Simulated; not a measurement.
# Ta: stress in a strained cell

Ta is deformed so: equal xx and yy strain of +1 %. What stress and forces result, by LAPW, PAW and all-electron datasets made for the crystal?

Method: DFT PBEsol, scalar-relativistic.

## (1) The system as given

It takes space group Fm-3m (No. 225, cubic). The conventional cell has a = 4.220 Å, b = 4.220 Å, c = 4.220 Å, α = 90.00°, β = 90.00°, γ = 90.00°. Around Ta (site symmetry m-3m) lie 12 Ta at 2.98 Å.

As a file:

```xyz
1
Lattice="0.0000 2.1100 2.1100 2.1100 0.0000 2.1100 2.1100 2.1100 0.0000" Properties=species:S:1:pos:R:3 pbc="T T T"
Ta    0.0000    0.0000    0.0000
```

## (2) The deformed structure

Space group Fm-3m before, I4/mmm after.

## (3) LAPW, all electrons

input.yaml reads:

```yaml
crystal:
  lattice:
    - [0.0, 2.1311, 2.11]
    - [2.1311, 0.0, 2.11]
    - [2.1311, 2.1311, 0.0]
  atoms:
    - { symbol: Ta, position: [0.0, 0.0, 0.0] }
kpoints:
  mp_grid: { grid: [17, 17, 17] }
  band_path:
    path:
      - [0.0, 0.0, 0.0]
      - [0.0, 0.5, 0.5]
      - [0.25, 0.75, 0.5]
      - [0.0, 0.5, 0.0]
      - [0.0, 0.0, 0.0]
      - [0.5, 0.5, 0.0]
      - [0.3775125, 0.6224875, 0.0]
      - [-0.3775125, 0.3775125, 0.0]
      - [0.0, 0.0, 0.0]
    npoints: 5
scf:
  occupations: { method: fermi_dirac, width: 0.05 }
hamiltonian:
  xc: pbesol
  pseudopotentials: { kind: all_electron, lapw: { basis_error: 0.001 } }
output:
  forces: true
  stress: true
  eigenvalues: true
```

The run is started by

```sh
dft run input.yaml --threads 1 --pin off --max-ram 3072MiB --backend cpu --events-out ev --progress --plain --runs-dir out
```

Standard output:

```text
LAPW: plane waves up to 7.788 Å⁻¹, error target 1.0e-3 eV per atom; small_component_spin mean_spin; Ta in spheres of 1.499 Å, 37 of its electrons in bands, Dirac shells []
Engine: dft
Pseudopotentials: kind: all_electron
Pseudopotential: Ta, LAPW, valence charge 37, Koelling and Harmon's equation, gaussian nucleus
Functional definition: PBEsol
  exchange = pbesol_x
  correlation = pbesol_c
Crystal: 1 atoms, lattice volume = 19.165 Å³
Basis set: ecut = 231.07368607167808 eV, 169 PW (Γ), exchange–correlation at level 2
Bands: 23, of which v1, the nominal top of the filled ones, is band 19 counted from 1 (18 counted from 0)
Symmetry: 16 space group operations
Space group: I4/mmm (ITA 139), of the structure as read, at distance tolerance 2.7e-5 Å
k-points: 405 of 4913
Non-local potential: Ta, projectors of the file, none
Initial density: superposition of atomic densities (chi_scale 0.1, normalization cell)
Initial wavefunctions: plane waves of lowest kinetic energy (no species holds an atomic orbital)
Functional: x = pbesol(κ = 0.804, μ = 0.12345679012345678), c = pbesol(β = 0.046)
iter 1 solved again at ethr=2.30e-4 eV; its pass at ethr=1.00e-1 eV (dr2=8.53e-2 eV) is discarded
SCF iter   1: F=—  HF=-424443.274424 eV  |F-HF|=—  |Δ(HF+E_count)|=         —  Δρ=2.72e-2  dr2=8.58e-2  ethr=2.30e-4  ⟨swp⟩=3.0  Hψ=58866  notcnv=0
preconditioner: auto → Kerker (q_TF=auto, 3.044 Å⁻¹)  [metal: Δε(μ)=0.010 eV  Ē_g=24.119 eV  σ=0.050 eV  W_gap=0.05  n_scr=14 (ndim 8)  ℏωp=42.4 eV  f_vac=0.000  D(μ)=1.12/eV (n_scr^D=14)]
SCF iter   2: F=—  HF=-424443.109573 eV  |F-HF|=—  |Δ(HF+E_count)|=   1.65e-1  Δρ=1.43e-2  dr2=2.77e-2  ethr=2.30e-4  ⟨swp⟩=2.0  Hψ=29208  notcnv=0
SCF iter   3: F=—  HF=-424443.093257 eV  |F-HF|=—  |Δ(HF+E_count)|=   1.63e-2  Δρ=9.36e-3  dr2=1.32e-2  ethr=7.49e-5  ⟨swp⟩=2.0  Hψ=27477  notcnv=0
SCF iter   4: F=—  HF=-424443.087955 eV  |F-HF|=—  |Δ(HF+E_count)|=         —  Δρ=5.19e-3  dr2=4.71e-3  ethr=3.58e-5  ⟨swp⟩=2.0  Hψ=27474  notcnv=0
the basis was enlarged: its passes take 268.3 KiB over the memory plan, 1 of 1 planned eigensolver slots
iter 5 solved again at ethr=1.17e-6 eV; its pass at ethr=1.27e-5 eV (dr2=4.31e-4 eV) is discarded
SCF iter   5: F=—  HF=-424443.088110 eV  |F-HF|=—  |Δ(HF+E_count)|=   1.55e-4  Δρ=1.39e-3  dr2=4.31e-4  ethr=1.17e-6  ⟨swp⟩=2.0  Hψ=45819  notcnv=0
SCF iter   6: F=—  HF=-424443.088150 eV  |F-HF|=—  |Δ(HF+E_count)|=   3.96e-5  Δρ=3.81e-4  dr2=2.71e-5  ethr=1.16e-6  ⟨swp⟩=2.0  Hψ=27478  notcnv=0
SCF iter   7: F=—  HF=-424443.088148 eV  |F-HF|=—  |Δ(HF+E_count)|=   1.90e-6  Δρ=9.27e-5  dr2=1.80e-6  ethr=7.33e-8  ⟨swp⟩=2.0  Hψ=27478  notcnv=0
SCF iter   8: F=-424443.088148 eV  HF=-424443.088148 eV  |F-HF|=3.32e-8  |Δ(HF+E_count)|=   3.90e-7  Δρ=2.04e-5  dr2=7.82e-8  ethr=4.87e-9  ⟨swp⟩=2.0  Hψ=27478  notcnv=0
SCF 1 converged in 8 iterations: F = -424443.088148 eV  dr2 = 7.82e-8
NSCF: frozen V_eff on 41 k-points
SCF converged after 8 iterations
Free energy (F): -424443.088148 eV
Harris-Foulkes:  -424443.088148 eV  (|F-HF|=3.32e-8)
Internal energy: -424443.078252 eV  (E = F + TS)
E sigma→0 (E₀):  -424443.083200 eV
Entropy (-TS):   -0.009896 eV (-9.896 meV/atom)
Fermi energy:    23.352501 eV
--- Per-component energies (eV) ---
  E_band       = -1921.089880
  E_kinetic    = 473749.789963
  E_xc         = -8495.499538
  E_electrostatic = -889697.368677  (all electrons and nuclei)
  E_smearing   = -0.009896  (= −TS)
  E_closure    = 0.000000  (closes the sum)
  E_atoms      = -424432.909506  (free atoms, spherical and without spin; not in F)
  Σ components = -424443.088148   (vs F -424443.088148, Δ=0.00e0)
  Basis errors (estimates in eV, not in F): energy 2.2e-4 per atom: plane waves 1.8e-4 (9.2e-5 summed), levels above the bands 5.7e-92, relativity 4.6e-8, radial functions 3.9e-5, core shells 3.3e-7; eigenvalues (radial functions only) 3.0e-6; not estimated: angular momenta, meshes, grids; target (lapw.basis_error) 1.0e-3; muffin-tin radii Ta 1.499 Å
--- Forces (eV/Å), atoms counted from 1 ---
  atom   1  Ta    -0.00000000     0.00000000     0.00000000
  max |Σ_I F_I| component: 1.04e-30 eV/Å
--- Stress (GPa, compression-positive) ---
       -9.077404      -0.000000      -0.000000
       -0.000000      -9.077404       0.000000
       -0.000000       0.000000     -10.232337
  P = ⅓ Tr σ = -9.4624 GPa (-94.624 kbar)
--- Band table (eV; the first three rows and the last of 405) ---
  k-point 0: bands = ["-192.9730", "-192.9701", "-192.9512", "-192.9512", "-192.9511", "-44.2450", "-10.2671", "-10.2671", "-10.2667", "3.9520", "3.9527", "3.9527", "3.9577", "4.0107", "4.0107", "4.0130", "15.3134", "23.7484", "23.7484", "23.8734", "26.6074", "26.7826", "35.4601"]
  k-point 1: bands = ["-192.9730", "-192.9701", "-192.9512", "-192.9512", "-192.9511", "-44.2423", "-10.3014", "-10.2718", "-10.2710", "3.9520", "3.9533", "3.9537", "3.9590", "4.0090", "4.0098", "4.0122", "15.4491", "23.6598", "23.8133", "23.9101", "26.5470", "26.7161", "35.7417"]
  k-point 2: bands = ["-192.9730", "-192.9701", "-192.9512", "-192.9512", "-192.9511", "-44.2346", "-10.3991", "-10.2850", "-10.2829", "3.9510", "3.9559", "3.9563", "3.9630", "4.0042", "4.0054", "4.0119", "15.8418", "23.3688", "23.9774", "24.0682", "26.4189", "26.5686", "36.4753"]
  k-point 404: bands = ["-192.9730", "-192.9701", "-192.9511", "-192.9511", "-192.9511", "-44.1355", "-11.1556", "-10.6378", "-10.6192", "3.9577", "3.9702", "3.9734", "3.9746", "3.9787", "3.9796", "4.0111", "19.1500", "20.1534", "25.9859", "28.7126", "29.5956", "30.0103", "33.3721"]
```

Wall time 33 s (1 thread of Intel Xeon Platinum 8488C (Sapphire Rapids), shared host); peak memory 0.62 GiB.

This run gives: pressure -9.46 GPa; no gap.

## (4) PAW on the default files

input.yaml reads:

```yaml
crystal:
  lattice:
    - [0.0, 2.1311, 2.11]
    - [2.1311, 0.0, 2.11]
    - [2.1311, 2.1311, 0.0]
  atoms:
    - { symbol: Ta, position: [0.0, 0.0, 0.0] }
kpoints:
  mp_grid: { grid: [17, 17, 17] }
scf:
  occupations: { method: fermi_dirac, width: 0.05 }
hamiltonian:
  xc: pbesol
  pseudopotentials: { kind: paw }
output:
  forces: true
  stress: true
  eigenvalues: true
  efg: { contact_densities: true }
  write_density: true
  write_potential: true
  elf: true
  volumetric_format: npy
```

The run is started by

```sh
dft run input.yaml --threads 1 --pin off --max-ram 3072MiB --backend cpu --events-out ev --progress --plain --runs-dir out
```

Standard output:

```text
Ta: output.efg is read without spin–orbit coupling, which moves field gradients at and beside such atoms by some per cent and up to a factor of two; PAW files take it under magnetization.noncollinear and magnetization.spin_orbit
[... 1 set-up line as earlier in the session ...]
Pseudopotentials: kind: paw
Pseudopotential: Ta, paw, valence charge 13, recommended cutoff 420 eV (normal)
[... 3 set-up lines as earlier in the session ...]
Crystal: 1 atoms, lattice volume = 19.165 Å³
Basis set: ecut = 420 eV, 339 PW (Γ), exchange–correlation on 48×48×48 points (8 copies of the dense FFT grid, shifted against one another)
Bands: 11, of which v1, the nominal top of the filled ones, is band 7 counted from 1 (6 counted from 0)
[... 2 set-up lines as earlier in the session ...]
k-points: 405 of 4913
Non-local potential: Ta, projectors of the file, l = 0: 3, l = 1: 2, l = 2: 2, l = 3: 1
PAW form: soft (Blöchl's): semilocal exchange-correlation on the pseudo side does not see the compensation charge
PAW frozen core: Ta, regenerated for the run's functional, and the local potential with it (the file was generated under x = pbe(κ = 0.804, μ = 0.2195149727645171), c = pbe(β = 0.06672455060314922))
PAW one-centre angular grid: Ta, 590 points (default); XC on 64 Gauss nodes
Initial density: superposition of atomic densities (neutral atoms: chi_scale 0, normalization atom), corrected by the library's trained network
Initial wavefunctions: pseudopotential atomic-orbital guess
[... 1 set-up line as earlier in the session ...]
SCF iter   1: F=—  HF=-9806.210348 eV  |F-HF|=—  |Δ(HF+E_count)|=         —  Δρ=2.65e-3  dr2=5.48e-4  ethr=1.77e-3  ⟨swp⟩=6.0  Hψ=25857  notcnv=0
preconditioner: auto → none  [metal: Δε(μ)=0.012 eV  Ē_g=7.670 eV  σ=0.050 eV  W_gap=0.06  n_scr=0 (ndim 8)  ℏωp=19.0 eV  f_vac=0.000  D(μ)=1.19/eV (n_scr^D=14)]
SCF iter   2: F=—  HF=-9806.210317 eV  |F-HF|=—  |Δ(HF+E_count)|=   3.07e-5  Δρ=1.36e-3  dr2=9.78e-5  ethr=4.21e-6  ⟨swp⟩=2.3  Hψ=9935  notcnv=0
SCF iter   3: F=—  HF=-9806.210380 eV  |F-HF|=—  |Δ(HF+E_count)|=   6.28e-5  Δρ=2.24e-4  dr2=2.28e-6  ethr=7.53e-7  ⟨swp⟩=1.2  Hψ=4663  notcnv=0
iter 4 did not close the SCF: its close was put off for the readings that it lacked (scf_convergence_deferred on its scf_iter line)
SCF iter   4: F=-9806.210382 eV  HF=-9806.210382 eV  |F-HF|=2.19e-8  |Δ(HF+E_count)|=   2.74e-6  Δρ=3.57e-5  dr2=6.52e-8  ethr=1.76e-8  ⟨swp⟩=1.7  Hψ=5083  notcnv=0
iter 5 did not close the SCF: its close was put off for the readings that it lacked (scf_convergence_deferred on its scf_iter line)
SCF iter   5: F=-9806.210382 eV  HF=-9806.210382 eV  |F-HF|=5.95e-10  |Δ(HF+E_count)|=   2.67e-8  Δρ=2.71e-6  dr2=9.34e-10  ethr=5.01e-10  ⟨swp⟩=2.5  Hψ=7223  notcnv=0
SCF iter   6: F=-9806.210382 eV  HF=-9806.210382 eV  |F-HF|=1.09e-11  |Δ(HF+E_count)|=  3.95e-10  Δρ=7.05e-7  dr2=3.24e-11  ethr=7.18e-12  ⟨swp⟩=4.6  Hψ=19720  notcnv=0
SCF 1 converged in 6 iterations: F = -9806.210382 eV  dr2 = 3.24e-11
SCF converged after 6 iterations
Free energy (F): -9806.210382 eV
Harris-Foulkes:  -9806.210382 eV  (|F-HF|=1.09e-11)
Internal energy: -9806.200495 eV  (E = F + TS)
E sigma→0 (E₀):  -9806.205439 eV
Entropy (-TS):   -0.009887 eV (-9.887 meV/atom)
Fermi energy:    17.557285 eV
--- Per-component energies (eV) ---
  E_band       = -122.479182
  E_kinetic    = 363.891741
  E_local      = -585.241838  (includes V_loc(G=0)·N_el)
  E_nonlocal   = 16.621923
  E_hartree    = 199.701659
  E_xc         = -216.102124
  E_vxc        = -202.649081  (∫ρ·V_xc dr)
  E_paw        = -8272.055658  (= ΣΔE_a)
  E_vpaw       = -114.505351  (= ΣTr[D̂ρ^β])
  E_aug_tail   = 0.000155  (compensation charges beyond the density's cutoff)
  E_ewald      = -1313.230000
  E_core_change = 0.213646  (= ΣΔE_core)
  E_smearing   = -0.009887  (= −TS)
  E_closure    = 0.000000  (closes the sum)
  Σ components = -9806.210382   (vs F -9806.210382, Δ=0.00e0)
--- Forces (eV/Å), atoms counted from 1 ---
  atom   1  Ta     0.00000000    -0.00000000     0.00000000
  max |Σ_I F_I| component: 3.94e-31 eV/Å
--- Stress (GPa, compression-positive) ---
       -9.119518      -0.000000      -0.000000
       -0.000000      -9.119518       0.000000
       -0.000000       0.000000     -10.263480
  P = ⅓ Tr σ = -9.5008 GPa (-95.008 kbar)
--- PAW observables at the nuclei: V_zz in 10²¹ V/m², potentials from the cell's mean, atoms counted from 1 ---
  atom   1  Ta V_zz =    +1.230173   η = 0.0000   by run symmetry: allowed
            electrostatic potential = -14499.705251 V   contact ρ = 8144257.871464 e/Å³
--- Band table (eV; the first three rows and the last of 405) ---
  k-point 0: bands = ["-50.0373", "-16.0564", "-16.0564", "-16.0561", "9.5207", "17.9562", "17.9562", "18.0813", "20.8157", "20.9906", "29.6912"]
  k-point 1: bands = ["-50.0346", "-16.0907", "-16.0610", "-16.0604", "9.6561", "17.8673", "18.0210", "18.1179", "20.7551", "20.9241", "29.9725"]
  k-point 2: bands = ["-50.0269", "-16.1883", "-16.0743", "-16.0723", "10.0481", "17.5757", "18.1851", "18.2759", "20.6270", "20.7765", "30.7058"]
  k-point 404: bands = ["-49.9277", "-16.9445", "-16.4257", "-16.4071", "13.3550", "14.3588", "20.1885", "22.9201", "23.8033", "24.2178", "27.5876"]
```

Wall time 5.5 s (1 thread of Intel Xeon Platinum 8488C (Sapphire Rapids), shared host); peak memory 0.49 GiB.

In short: pressure -9.50 GPa; no gap; Vzz Ta 1.23 (η = 0.00) (10²¹ V/m²).

The fields are shown in the conventional cell of this run's space group, carried over from its grid by interpolation.

Density in a lattice plane of the grid's cell (edges 3.01 and 4.22 Å, at 0.000 of the third edge), which holds Ta.

Values in e/Å³, 12 rows by 8 columns:
```
4.39 4.05 1.45 0.35 0.26 0.35 1.45 4.05
2.41 1.71 0.58 0.30 0.26 0.30 0.58 1.71
0.49 0.40 0.29 0.26 0.26 0.26 0.29 0.40
0.21 0.21 0.23 0.25 0.26 0.25 0.23 0.21
0.18 0.18 0.21 0.24 0.26 0.24 0.21 0.18
0.17 0.18 0.20 0.24 0.26 0.24 0.20 0.18
0.18 0.18 0.21 0.24 0.26 0.24 0.21 0.18
0.21 0.21 0.23 0.25 0.26 0.25 0.23 0.21
0.49 0.40 0.29 0.26 0.26 0.26 0.29 0.40
2.41 1.71 0.58 0.30 0.26 0.30 0.58 1.71
4.39 4.05 1.45 0.35 0.26 0.35 1.45 4.05
3.09 4.54 2.04 0.38 0.26 0.38 2.04 4.54
```
Columns run along the first of these edges and rows up along the second, over one cell in 8 and 12 even steps from the bottom left corner. Atoms in the plane (fractional): Ta at (0.00, 0.00).

ELF in the same plane.

Values, 12 rows by 8 columns:
```
0.46 0.71 0.55 0.22 0.41 0.22 0.55 0.71
0.63 0.56 0.28 0.38 0.59 0.38 0.28 0.56
0.19 0.18 0.29 0.56 0.68 0.56 0.29 0.18
0.25 0.31 0.46 0.56 0.59 0.56 0.46 0.31
0.48 0.48 0.46 0.42 0.41 0.42 0.46 0.48
0.54 0.50 0.41 0.34 0.31 0.34 0.41 0.50
0.48 0.48 0.46 0.42 0.41 0.42 0.46 0.48
0.25 0.31 0.46 0.56 0.59 0.56 0.46 0.31
0.19 0.18 0.29 0.56 0.68 0.56 0.29 0.18
0.63 0.56 0.28 0.38 0.59 0.38 0.28 0.56
0.46 0.71 0.55 0.22 0.41 0.22 0.55 0.71
0.00 0.53 0.65 0.18 0.32 0.18 0.65 0.53
```
Columns run along the first of these edges and rows up along the second, over one cell in 8 and 12 even steps from the bottom left corner. Atoms in the plane (fractional): Ta at (0.00, 0.00).

Both are smooth fields of the valence electrons: close to the nuclei they are not physical.

Maxima of ELF outside the ion cores: 0.68 between the atoms, 1.8 Å from Ta.

[end of part 1 of 2]
